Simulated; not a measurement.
**MgNi3C (Pm-3m): from the listed cell to zero pressure**

Where does the pressure of MgNi3C (Pm-3m) vanish?

Program: an electronic-structure code. Level of theory: DFT PBE, scalar-relativistic, plane waves, PAW. These are calculated values, not measurements.

**1. Starting point**

Symmetry: Pm-3m, No. 221, cubic system. The conventional cell has a = 3.809 Å, b = 3.809 Å, c = 3.809 Å, α = 90.00°, β = 90.00°, γ = 90.00°. Around Mg (site symmetry m-3m) lie 12 Ni at 2.69 Å. Ni (site symmetry 4/mmm) is surrounded by 2 C at 1.90 Å. C (site symmetry m-3m) is surrounded by 6 Ni at 1.90 Å.

Structure file:

```
CELL_PARAMETERS angstrom
3.80890 0.00000 0.00000
0.00000 3.80890 0.00000
0.00000 0.00000 3.80890
ATOMIC_POSITIONS crystal
Mg 0.00000 0.00000 0.00000
Ni 0.00000 0.50000 0.50000
Ni 0.50000 0.00000 0.50000
Ni 0.50000 0.50000 0.00000
C 0.50000 0.50000 0.50000
```

The moments start at Ni 0.80 μB.

**2. First run, at the start cell**

File input.yaml:

```yaml
crystal:
  lattice:
    - [3.8089, 0.0, 0.0]
    - [0.0, 3.8089, 0.0]
    - [0.0, 0.0, 3.8089]
  atoms:
    - { symbol: Mg, position: [0.0, 0.0, 0.0] }
    - { symbol: Ni, position: [0.0, 0.5, 0.5], spin: 0.8 }
    - { symbol: Ni, position: [0.5, 0.0, 0.5], spin: 0.8 }
    - { symbol: Ni, position: [0.5, 0.5, 0.0], spin: 0.8 }
    - { symbol: C, position: [0.5, 0.5, 0.5] }
basis:
  ecutwfc: 420
  ecutrho_ratio: 4
kpoints:
  mp_grid: { grid: [10, 10, 10] }
hamiltonian:
  xc: pbe
scf:
  occupations: { method: gaussian, width: 0.05 }
output:
  forces: true
  stress: true
  eigenvalues: true
  populations: true
magnetization:
  spin_polarized: true
```

Command:

```
$ dft run input.yaml --threads 2 --pin off --max-ram 5120MiB --backend cpu --events-out ev --progress --plain --runs-dir out
```

The program printed:

```text
Warning: RAYON_NUM_THREADS=2 ignored (pool sized by the plan → 2); use --threads N
Engine: dft, x86_64-unknown-linux-gnu
Pseudopotentials: kind: paw
Pseudopotential: Mg, paw, valence charge 10, recommended cutoff 420 eV (normal), Mg.paw
Pseudopotential: Ni, paw, valence charge 18, recommended cutoff 420 eV (normal), Ni.paw
Pseudopotential: C, paw, valence charge 4, recommended cutoff 420 eV (normal), C.paw
Functional definition: PBE
  parameter kappa = 0.804
  parameter beta = 0.06672455060314922
  exchange = pbe_x(kappa = kappa, mu = beta*pi^2/3)
  correlation = pbe_c(beta = beta)
Crystal: 5 atoms, lattice volume = 55.258 Å³
Basis set: ecut = 420 eV, 1045 PW (Γ), exchange–correlation on 54×54×54 points (8 copies of the dense FFT grid, shifted against one another)
Bands: 43, of which v1, the nominal top of the filled ones, is band 34 counted from 1 (33 counted from 0)
Symmetry: 48 space group operations
Space group: Pm-3m (ITA 221), of the structure as read, at distance tolerance 3.8e-5 Å
Magnetic group: BNS 221.92 (UNI 1594), of the structure as read, at distance tolerance 3.8e-5 Å
k-points: 56 of 1000
Non-local potential: Mg, projectors of the file, l = 0: 3, l = 1: 2, l = 2: 1
Non-local potential: Ni, projectors of the file, l = 0: 3, l = 1: 2, l = 2: 3, l = 3: 1
Non-local potential: C, projectors of the file, l = 0: 2, l = 1: 2, l = 2: 1
PAW form: soft (Blöchl's): semilocal exchange-correlation on the pseudo side does not see the compensation charge
PAW one-centre angular grid: Mg, 110 points (default); XC on 64 Gauss nodes
PAW one-centre angular grid: Ni, 590 points (default); XC on 64 Gauss nodes
PAW one-centre angular grid: C, 110 points (default); XC on 64 Gauss nodes
Initial density: superposition of atomic densities (chi_scale 0.1, normalization cell, long waves kept (reshape's long-wave potential 0.01 eV rms))
Starting moments: Σ|m| = 2.4 μB on 3 of 5 sites
Initial wavefunctions: pseudopotential atomic-orbital guess
Functional: x = pbe(κ = 0.804, μ = 0.2195149727645171), c = pbe(β = 0.06672455060314922)
SCF iter   1: F=—  HF=-19691.713787 eV  |F-HF|=—  |Δ(HF+E_count)|=         —  Δρ=7.70e-2 (↑7.70e-2 ↓4.41e-2)  dr2=4.37e0  dr2_m=4.09e-1  M=1.443 μB ∫|m|=1.570 μB  β_m=0.30  ethr=3.10e-3  ⟨swp⟩=5.6  Hψ=16339  notcnv=0  defer=1
Mixer restart at iter 1: flushing history
preconditioner: auto → Kerker (q_TF=auto, 2.824 Å⁻¹)  [metal: Δε(μ)=0.006 eV  Ē_g=8.196 eV  σ=0.050 eV  W_gap=0.07  n_scr=18 (ndim 8)  ℏωp=30.0 eV  f_vac=0.000  D(μ)=5.15/eV (n_scr^D=80)]
spin=Collinear: Kerker preconditioning applied to the charge; magnetization (m = ρ↑ − ρ↓) channel mixes plain (no charge-response kernel on spin).
SCF iter   2: F=—  HF=-19690.586708 eV  |F-HF|=—  |Δ(HF+E_count)|=    1.13e0  Δρ=5.73e-2 (↑3.36e-2 ↓5.73e-2)  dr2=5.98e-1  dr2_m=7.57e-1  M=0.969 μB ∫|m|=1.065 μB  β_m=0.34  ethr=3.10e-3  ⟨swp⟩=2.4  Hψ=7955  notcnv=0  defer=240
SCF iter   3: F=—  HF=-19692.179524 eV  |F-HF|=—  |Δ(HF+E_count)|=    1.59e0  Δρ=5.06e-2 (↑2.61e-2 ↓5.06e-2)  dr2=4.12e-1  dr2_m=6.26e-1  M=0.753 μB ∫|m|=0.844 μB  β_m=0.18  ethr=8.80e-4  ⟨swp⟩=2.4  Hψ=7558  notcnv=0  defer=241
SCF iter   4: F=—  HF=-19693.253947 eV  |F-HF|=—  |Δ(HF+E_count)|=    1.07e0  Δρ=3.95e-2 (↑2.29e-2 ↓3.95e-2)  dr2=2.64e-1  dr2_m=4.22e-1  M=0.593 μB ∫|m|=0.669 μB  β_m=0.27  ethr=6.05e-4  ⟨swp⟩=2.2  Hψ=6617  notcnv=0  defer=244
SCF iter   5: F=—  HF=-19694.436636 eV  |F-HF|=—  |Δ(HF+E_count)|=    1.18e0  Δρ=1.40e-2 (↑1.40e-2 ↓7.94e-3)  dr2=9.48e-2  dr2_m=3.08e-2  M=0.461 μB ∫|m|=0.487 μB  β_m=0.61  ethr=3.89e-4  ⟨swp⟩=3.1  Hψ=9009  notcnv=0  defer=252
SCF iter   6: F=—  HF=-19694.577620 eV  |F-HF|=—  |Δ(HF+E_count)|=   1.41e-1  Δρ=4.94e-3 (↑1.96e-3 ↓4.94e-3)  dr2=3.21e-2  dr2_m=1.87e-3  M=0.364 μB ∫|m|=0.372 μB  β_m=0.80  ethr=1.39e-4  ⟨swp⟩=2.0  Hψ=6251  notcnv=0  defer=253
SCF iter   7: F=—  HF=-19694.584217 eV  |F-HF|=—  |Δ(HF+E_count)|=   6.60e-3  Δρ=5.75e-3 (↑1.40e-3 ↓5.75e-3)  dr2=1.19e-2  dr2_m=5.77e-3  M=0.373 μB ∫|m|=0.381 μB  β_m=0.81  ethr=4.72e-5  ⟨swp⟩=2.0  Hψ=5888  notcnv=0  defer=253
SCF iter   8: F=—  HF=-19694.584507 eV  |F-HF|=—  |Δ(HF+E_count)|=   2.90e-4  Δρ=1.74e-3 (↑1.74e-3 ↓7.99e-4)  dr2=6.47e-4  dr2_m=7.51e-4  M=0.354 μB ∫|m|=0.359 μB  β_m=0.90  ethr=1.75e-5  ⟨swp⟩=2.0  Hψ=7417  notcnv=0  defer=253
SCF iter   9: F=—  HF=-19694.584719 eV  |F-HF|=—  |Δ(HF+E_count)|=   2.11e-4  Δρ=1.37e-3 (↑4.02e-4 ↓1.37e-3)  dr2=1.09e-3  dr2_m=1.37e-4  M=0.326 μB ∫|m|=0.329 μB  β_m=0.94  ethr=9.51e-7  ⟨swp⟩=2.2  Hψ=6599  notcnv=0  defer=253
SCF iter  10: F=—  HF=-19694.584667 eV  |F-HF|=—  |Δ(HF+E_count)|=   5.20e-5  Δρ=2.35e-4 (↑2.35e-4 ↓1.38e-4)  dr2=4.96e-5  dr2_m=1.37e-6  M=0.329 μB ∫|m|=0.332 μB  β_m=0.97  ethr=9.51e-7  ⟨swp⟩=2.0  Hψ=6658  notcnv=0  defer=253
SCF iter  11: F=—  HF=-19694.584573 eV  |F-HF|=—  |Δ(HF+E_count)|=   9.37e-5  Δρ=2.86e-5 (↑2.29e-5 ↓2.86e-5)  dr2=1.18e-6  dr2_m=3.39e-8  M=0.330 μB ∫|m|=0.333 μB  β_m=0.95  ethr=7.29e-8  ⟨swp⟩=2.0  Hψ=7089  notcnv=0  defer=253
SCF iter  12: F=—  HF=-19694.584573 eV  |F-HF|=—  |Δ(HF+E_count)|=   3.37e-7  Δρ=1.09e-5 (↑1.02e-5 ↓1.09e-5)  dr2=1.72e-7  dr2_m=1.78e-10  M=0.330 μB ∫|m|=0.334 μB  β_m=0.95  ethr=1.73e-9  ⟨swp⟩=2.0  Hψ=8346  notcnv=0  defer=253
SCF iter  13: F=—  HF=-19694.584573 eV  |F-HF|=—  |Δ(HF+E_count)|=   4.48e-8  Δρ=2.81e-6 (↑2.36e-6 ↓2.81e-6)  dr2=1.11e-8  dr2_m=5.93e-10  M=0.330 μB ∫|m|=0.334 μB  β_m=0.86  ethr=1.47e-10  ⟨swp⟩=8.0  Hψ=20701  notcnv=0
SCF iter  14: F=—  HF=-19694.584573 eV  |F-HF|=—  |Δ(HF+E_count)|=   5.10e-9  Δρ=3.75e-6 (↑3.75e-6 ↓2.77e-6)  dr2=1.71e-8  dr2_m=2.18e-10  M=0.330 μB ∫|m|=0.334 μB  β_m=0.90  ethr=1.63e-11  ⟨swp⟩=3.3  Hψ=13047  notcnv=0
SCF iter  15: F=-19694.584573 eV  HF=-19694.584573 eV  |F-HF|=3.06e-9  |Δ(HF+E_count)|=  4.55e-10  Δρ=1.57e-6 (↑1.41e-6 ↓1.57e-6)  dr2=3.68e-9  dr2_m=7.08e-12  M=0.330 μB ∫|m|=0.334 μB  ethr=1.63e-11  ⟨swp⟩=2.0  Hψ=13582  notcnv=0
SCF 1 converged in 15 iterations: F = -19694.584573 eV  dr2 = 3.68e-9
SCF converged after 15 iterations
Magnetization: 0.3304 μB (34.1652 up, 33.8348 down)
Absolute magnetization: 0.3339 μB (∫|ρ↑−ρ↓|, with the PAW one-centre terms)
Spin contamination: 0.0008 ħ² per cell (⟨S²⟩ above its minimum at these occupations)
Per-site moments (μB) at R_I (Å): [(-4.9473255483527216e-5, 1.1109858452803443), (0.09393828073269792, 0.7855856250000001), (0.09393828073269728, 0.7855856250000001), (0.09393828073269819, 0.7855856250000001), (0.022695570707104106, 0.7855856250000001)]
Free energy (F): -19694.584573 eV
Harris-Foulkes:  -19694.584573 eV  (|F-HF|=3.06e-9)
Internal energy: -19694.576014 eV  (E = F + TS)
E sigma→0 (E₀):  -19694.580293 eV
Entropy (-TS):   -0.008559 eV (-1.712 meV/atom)
Fermi energy:    14.509898 eV
--- Per-component energies (eV) ---
  E_band       = -1293.743855
  E_kinetic    = 1016.617222
  E_local      = -13225.793369  (includes V_loc(G=0)·N_el)
  E_nonlocal   = 2033.253889
  E_hartree    = 5463.554676
  E_xc         = -332.874924
  E_vxc        = -426.987193  (∫ρ·V_xc dr)
  E_paw        = -5284.741049  (= ΣΔE_a)
  E_vpaw       = -1617.937942  (= ΣTr[D̂ρ^β])
  E_aug_tail   = 0.001813  (compensation charges beyond the density's cutoff)
  E_ewald      = -9364.594273
  E_smearing   = -0.008559  (= −TS)
  E_closure    = -0.000000  (closes the sum)
  Σ components = -19694.584573   (vs F -19694.584573, Δ=0.00e0)
--- Forces (eV/Å), atoms counted from 1 ---
  atom   1  Mg     0.00000000     0.00000000    -0.00000000
  atom   2  Ni     0.00000000     0.00000000     0.00000000
  atom   3  Ni     0.00000000    -0.00000000    -0.00000000
  atom   4  Ni     0.00000000     0.00000000     0.00000000
  atom   5  C      0.00000000    -0.00000000     0.00000000
  max |Σ_I F_I| component: 1.05e-28 eV/Å
--- Stress (GPa, compression-positive) ---
        1.371029       0.000000       0.000000
       -0.000000       1.371029       0.000000
        0.000000       0.000000       1.371029
  P = ⅓ Tr σ = 1.3710 GPa (13.710 kbar)
--- Band table (eV; the first three rows and the last of 112) ---
  k-point 0 ↑: bands = ["-88.7993", "-88.7874", "-88.7874", "-60.5266", "-49.6392", "-49.6392", "-49.6392", "-48.9825", "-48.9825", "-48.9825", "-48.9753", "-48.9753", "-48.9753", "-27.2819", "-27.2819", "-27.2819", "0.9636", "8.2422", "11.0826", "11.0826", "11.0826", "11.1338", "11.1338", "11.1338", "11.4537", "11.4537", "12.8447", "12.8447", "13.1217", "13.1217", "13.1217", "13.7193", "13.7193", "13.7193", "14.0080", "17.7149", "19.5110", "19.5110", "19.7824", "19.7824", "19.7824", "26.2027", "26.2027"]
  k-point 1 ↑: bands = ["-88.7990", "-88.7877", "-88.7874", "-60.5266", "-49.6391", "-49.6391", "-49.6390", "-48.9827", "-48.9824", "-48.9824", "-48.9755", "-48.9755", "-48.9753", "-27.2821", "-27.2819", "-27.2819", "1.0260", "8.2762", "10.6128", "10.8060", "10.8060", "11.1503", "11.3728", "11.3728", "11.4990", "11.5147", "12.8453", "12.9910", "13.1037", "13.1273", "13.1273", "13.7194", "13.7873", "13.7873", "13.9744", "17.7930", "18.9493", "19.5495", "19.8314", "19.8314", "20.6023", "25.4794", "25.4794"]
  k-point 2 ↑: bands = ["-88.7983", "-88.7884", "-88.7874", "-60.5266", "-49.6389", "-49.6389", "-49.6386", "-48.9833", "-48.9820", "-48.9820", "-48.9761", "-48.9761", "-48.9754", "-27.2828", "-27.2819", "-27.2819", "1.1997", "8.2914", "9.9021", "10.5206", "10.5206", "11.1952", "11.4438", "11.5570", "11.5570", "11.6876", "12.8456", "13.0552", "13.0837", "13.1315", "13.1315", "13.7196", "13.8755", "13.9864", "13.9864", "17.9414", "18.5406", "19.6703", "19.9558", "19.9558", "21.8280", "24.2477", "24.4268"]
  k-point 55 ↓: bands = ["-88.6732", "-88.6732", "-88.6732", "-60.5263", "-49.5652", "-49.4742", "-49.4742", "-48.9007", "-48.9007", "-48.9007", "-48.8474", "-48.8474", "-48.8474", "-27.2835", "-27.2835", "-27.2835", "3.4548", "7.6058", "7.6058", "7.6058", "10.7273", "12.1687", "12.1687", "12.1687", "12.5095", "12.5095", "12.5095", "13.4842", "13.4842", "13.4842", "13.4849", "13.4849", "13.9141", "13.9141", "13.9141", "15.7552", "15.7552", "15.7552", "19.0984", "24.0609", "24.0609", "24.0609", "27.3761"]
--- Löwdin populations: 5 sites ---
  site symbol       q [e]    m [muB]
     0     Mg      8.9288    -0.0049
     1     Ni     17.6991     0.0946
     2     Ni     17.6991     0.0946
     3     Ni     17.6991     0.0946
     4      C      5.0396     0.0510
  spilling = 0.013739 (of n_electrons = 68.000000)
```

It took 8.3 s on 2 threads of Intel Xeon 6975P-C (Granite Rapids), shared host; peak memory 0.56 GiB.

In short: volume 11.052 Å³/atom, pressure 1.37 GPa, metallic, moments in the atoms' spheres Ni 0.09 μB.

**3. A new volume, run 2**

File input.yaml:

```yaml
crystal:
  lattice:
    - [3.8204695125, 0.0, 0.0]
    - [0.0, 3.8204695125, 0.0]
    - [0.0, 0.0, 3.8204695125]
  atoms:
    - { symbol: Mg, position: [0.0, 0.0, 0.0] }
    - { symbol: Ni, position: [0.0, 0.5, 0.5], spin: 0.1 }
    - { symbol: Ni, position: [0.5, 0.0, 0.5], spin: 0.1 }
    - { symbol: Ni, position: [0.5, 0.5, 0.0], spin: 0.1 }
    - { symbol: C, position: [0.5, 0.5, 0.5] }
basis:
  ecutwfc: 420
  ecutrho_ratio: 4
kpoints:
  mp_grid: { grid: [10, 10, 10] }
hamiltonian:
  xc: pbe
scf:
  occupations: { method: gaussian, width: 0.05 }
output:
  forces: true
  stress: true
  eigenvalues: true
  populations: true
magnetization:
  spin_polarized: true
```

Command:

```
$ dft run input.yaml --threads 2 --pin off --max-ram 5120MiB --backend cpu --events-out ev --progress --plain --runs-dir out
```

The program printed:

```text
Warning: RAYON_NUM_THREADS=2 ignored (pool sized by the plan → 2); use --threads N
[... 10 set-up lines as earlier in the session ...]
Crystal: 5 atoms, lattice volume = 55.764 Å³
Basis set: ecut = 420 eV, 1045 PW (Γ), exchange–correlation on 54×54×54 points (8 copies of the dense FFT grid, shifted against one another)
Bands: 41, of which v1, the nominal top of the filled ones, is band 34 counted from 1 (33 counted from 0)
[... 2 set-up lines as earlier in the session ...]
Magnetic group: BNS 221.92 (UNI 1594), of the structure as read, at distance tolerance 3.8e-5 Å
k-points: 56 of 1000
[... 8 set-up lines as earlier in the session ...]
Starting moments: Σ|m| = 0.3 μB on 3 of 5 sites
[... 2 set-up lines as earlier in the session ...]
SCF iter   1: F=—  HF=-19691.335947 eV  |F-HF|=—  |Δ(HF+E_count)|=         —  Δρ=6.91e-2 (↑3.97e-2 ↓6.91e-2)  dr2=3.64e0  dr2_m=2.63e-1  M=0.820 μB ∫|m|=0.854 μB  β_m=0.30  ethr=3.10e-3  ⟨swp⟩=5.6  Hψ=15130  notcnv=0
Mixer restart at iter 1: flushing history
preconditioner: auto → Kerker (q_TF=auto, 2.820 Å⁻¹)  [metal: Δε(μ)=0.001 eV  Ē_g=7.018 eV  σ=0.050 eV  W_gap=0.02  n_scr=18 (ndim 8)  ℏωp=29.8 eV  f_vac=0.000  D(μ)=6.20/eV (n_scr^D=80)]
spin=Collinear: Kerker preconditioning applied to the charge; magnetization (m = ρ↑ − ρ↓) channel mixes plain (no charge-response kernel on spin).
SCF iter   2: F=—  HF=-19690.547861 eV  |F-HF|=—  |Δ(HF+E_count)|=   7.88e-1  Δρ=2.94e-2 (↑2.94e-2 ↓2.48e-2)  dr2=6.04e-1  dr2_m=1.99e-2  M=0.571 μB ∫|m|=0.603 μB  β_m=0.31  ethr=3.10e-3  ⟨swp⟩=2.2  Hψ=7363  notcnv=0  defer=206
SCF iter   3: F=—  HF=-19692.050443 eV  |F-HF|=—  |Δ(HF+E_count)|=    1.50e0  Δρ=2.06e-2 (↑2.06e-2 ↓1.91e-2)  dr2=4.06e-1  dr2_m=2.44e-3  M=0.518 μB ∫|m|=0.548 μB  β_m=0.65  ethr=8.89e-4  ⟨swp⟩=2.3  Hψ=6498  notcnv=0  defer=209
SCF iter   4: F=—  HF=-19694.413923 eV  |F-HF|=—  |Δ(HF+E_count)|=    2.36e0  Δρ=2.68e-2 (↑1.70e-2 ↓2.68e-2)  dr2=8.47e-1  dr2_m=1.34e-2  M=0.381 μB ∫|m|=0.397 μB  β_m=0.72  ethr=5.98e-4  ⟨swp⟩=2.4  Hψ=6879  notcnv=0  defer=209
SCF iter   5: F=—  HF=-19694.603808 eV  |F-HF|=—  |Δ(HF+E_count)|=   1.90e-1  Δρ=8.02e-3 (↑8.02e-3 ↓6.33e-3)  dr2=6.58e-2  dr2_m=4.78e-4  M=0.393 μB ∫|m|=0.400 μB  β_m=0.91  ethr=5.98e-4  ⟨swp⟩=3.0  Hψ=8269  notcnv=0  defer=226
SCF iter   6: F=—  HF=-19694.588985 eV  |F-HF|=—  |Δ(HF+E_count)|=   1.48e-2  Δρ=2.65e-3 (↑1.29e-3 ↓2.65e-3)  dr2=1.16e-2  dr2_m=5.48e-4  M=0.351 μB ∫|m|=0.358 μB  β_m=0.96  ethr=9.67e-5  ⟨swp⟩=2.1  Hψ=7101  notcnv=0  defer=226
SCF iter   7: F=—  HF=-19694.586955 eV  |F-HF|=—  |Δ(HF+E_count)|=   2.03e-3  Δρ=1.21e-3 (↑5.06e-4 ↓1.21e-3)  dr2=2.32e-3  dr2_m=9.83e-5  M=0.343 μB ∫|m|=0.348 μB  β_m=0.98  ethr=1.71e-5  ⟨swp⟩=2.0  Hψ=6182  notcnv=0  defer=226
SCF iter   8: F=—  HF=-19694.586426 eV  |F-HF|=—  |Δ(HF+E_count)|=   5.28e-4  Δρ=4.22e-4 (↑4.22e-4 ↓3.52e-4)  dr2=2.30e-4  dr2_m=9.28e-7  M=0.335 μB ∫|m|=0.339 μB  β_m=0.99  ethr=3.41e-6  ⟨swp⟩=2.0  Hψ=6536  notcnv=0  defer=226
SCF iter   9: F=—  HF=-19694.586400 eV  |F-HF|=—  |Δ(HF+E_count)|=   2.59e-5  Δρ=1.26e-4 (↑1.26e-4 ↓6.88e-5)  dr2=1.45e-5  dr2_m=5.90e-7  M=0.334 μB ∫|m|=0.338 μB  β_m=0.99  ethr=3.39e-7  ⟨swp⟩=2.1  Hψ=5955  notcnv=0  defer=226
SCF iter  10: F=—  HF=-19694.586311 eV  |F-HF|=—  |Δ(HF+E_count)|=   8.89e-5  Δρ=8.81e-5 (↑3.73e-5 ↓8.81e-5)  dr2=6.02e-6  dr2_m=4.05e-7  M=0.333 μB ∫|m|=0.337 μB  β_m=1.00  ethr=2.14e-8  ⟨swp⟩=2.0  Hψ=8011  notcnv=0  defer=226
SCF iter  11: F=—  HF=-19694.586311 eV  |F-HF|=—  |Δ(HF+E_count)|=   4.46e-7  Δρ=5.28e-5 (↑2.20e-5 ↓5.28e-5)  dr2=2.10e-6  dr2_m=1.41e-7  M=0.332 μB ∫|m|=0.336 μB  β_m=1.00  ethr=8.85e-9  ⟨swp⟩=1.0  Hψ=4592  notcnv=0  defer=226
SCF iter  12: F=—  HF=-19694.586311 eV  |F-HF|=—  |Δ(HF+E_count)|=   2.52e-7  Δρ=4.50e-6 (↑3.95e-6 ↓4.50e-6)  dr2=1.87e-8  dr2_m=2.18e-10  M=0.332 μB ∫|m|=0.336 μB  β_m=0.79  ethr=3.09e-9  ⟨swp⟩=2.0  Hψ=5964  notcnv=0  defer=226
SCF iter  13: F=—  HF=-19694.586311 eV  |F-HF|=—  |Δ(HF+E_count)|=   9.20e-9  Δρ=1.08e-5 (↑8.88e-6 ↓1.08e-5)  dr2=1.50e-7  dr2_m=5.15e-10  M=0.332 μB ∫|m|=0.336 μB  β_m=0.79  ethr=2.75e-11  ⟨swp⟩=2.0  Hψ=8444  notcnv=0  defer=226
SCF iter  14: F=-19694.586311 eV  HF=-19694.586311 eV  |F-HF|=1.20e-9  |Δ(HF+E_count)|=   2.06e-8  Δρ=1.11e-6 (↑1.11e-6 ↓8.52e-7)  dr2=1.67e-9  dr2_m=1.09e-11  M=0.332 μB ∫|m|=0.336 μB  ethr=2.75e-11  ⟨swp⟩=7.6  Hψ=17275  notcnv=0
SCF 1 converged in 14 iterations: F = -19694.586311 eV  dr2 = 1.67e-9
SCF converged after 14 iterations
Magnetization: 0.3322 μB (34.1661 up, 33.8339 down)
Absolute magnetization: 0.3363 μB (∫|ρ↑−ρ↓|, with the PAW one-centre terms)
Spin contamination: 0.0008 ħ² per cell (⟨S²⟩ above its minimum at these occupations)
Per-site moments (μB) at R_I (Å): [(-0.0001409802756662085, 1.1143604585871505), (0.09470581702475768, 0.787971836953125), (0.09470581702475694, 0.787971836953125), (0.09470581702475747, 0.787971836953125), (0.022778854213569878, 0.787971836953125)]
Free energy (F): -19694.586311 eV
Harris-Foulkes:  -19694.586311 eV  (|F-HF|=1.20e-9)
Internal energy: -19694.577755 eV  (E = F + TS)
E sigma→0 (E₀):  -19694.582033 eV
Entropy (-TS):   -0.008556 eV (-1.711 meV/atom)
Fermi energy:    14.341326 eV
--- Per-component energies (eV) ---
  E_band       = -1303.721326
  E_kinetic    = 1015.768633
  E_local      = -13272.135916  (includes V_loc(G=0)·N_el)
  E_nonlocal   = 2033.455187
  E_hartree    = 5482.056080
  E_xc         = -332.486990
  E_vxc        = -426.463572  (∫ρ·V_xc dr)
  E_paw        = -5285.001122  (= ΣΔE_a)
  E_vpaw       = -1618.464440  (= ΣTr[D̂ρ^β])
  E_aug_tail   = 0.001883  (compensation charges beyond the density's cutoff)
  E_ewald      = -9336.235510
  E_smearing   = -0.008556  (= −TS)
  E_closure    = -0.000000  (closes the sum)
  Σ components = -19694.586311   (vs F -19694.586311, Δ=0.00e0)
--- Forces (eV/Å), atoms counted from 1 ---
  atom   1  Mg    -0.00000000    -0.00000000    -0.00000000
  atom   2  Ni     0.00000000    -0.00000000     0.00000000
  atom   3  Ni     0.00000000    -0.00000000     0.00000000
  atom   4  Ni     0.00000000    -0.00000000    -0.00000000
  atom   5  C      0.00000000     0.00000000     0.00000000
  max |Σ_I F_I| component: 8.90e-29 eV/Å
--- Stress (GPa, compression-positive) ---
       -0.235682      -0.000000       0.000000
       -0.000000      -0.235682       0.000000
        0.000000       0.000000      -0.235682
  P = ⅓ Tr σ = -0.2357 GPa (-2.357 kbar)
--- Band table (eV; the first three rows and the last of 112) ---
  k-point 0 ↑: bands = ["-88.9482", "-88.9369", "-88.9369", "-60.7101", "-49.7852", "-49.7852", "-49.7852", "-49.1326", "-49.1326", "-49.1326", "-49.1256", "-49.1256", "-49.1256", "-27.4652", "-27.4652", "-27.4652", "0.8675", "8.1250", "10.9473", "10.9473", "10.9473", "11.0094", "11.0094", "11.0094", "11.3253", "11.3253", "12.6951", "12.6951", "12.9714", "12.9714", "12.9714", "13.5576", "13.5576", "13.5576", "13.8453", "17.4914", "19.3025", "19.3025", "19.5863", "19.5863", "19.5863"]
[... 3 lines left out ...]
--- Löwdin populations: 5 sites ---
  site symbol       q [e]    m [muB]
     0     Mg      8.9302    -0.0050
     1     Ni     17.6983     0.0953
     2     Ni     17.6983     0.0953
     3     Ni     17.6983     0.0953
     4      C      5.0412     0.0510
  spilling = 0.013731 (of n_electrons = 68.000000)
```

Run time: 7.6 s. Hardware: 2 threads of Intel Xeon 6975P-C (Granite Rapids), shared host; peak memory 0.57 GiB.

Read off: volume 11.153 Å³/atom, pressure -0.24 GPa, a metal on this mesh, moments in the atoms' spheres Ni 0.09 μB.

[end of part 1 of 2]
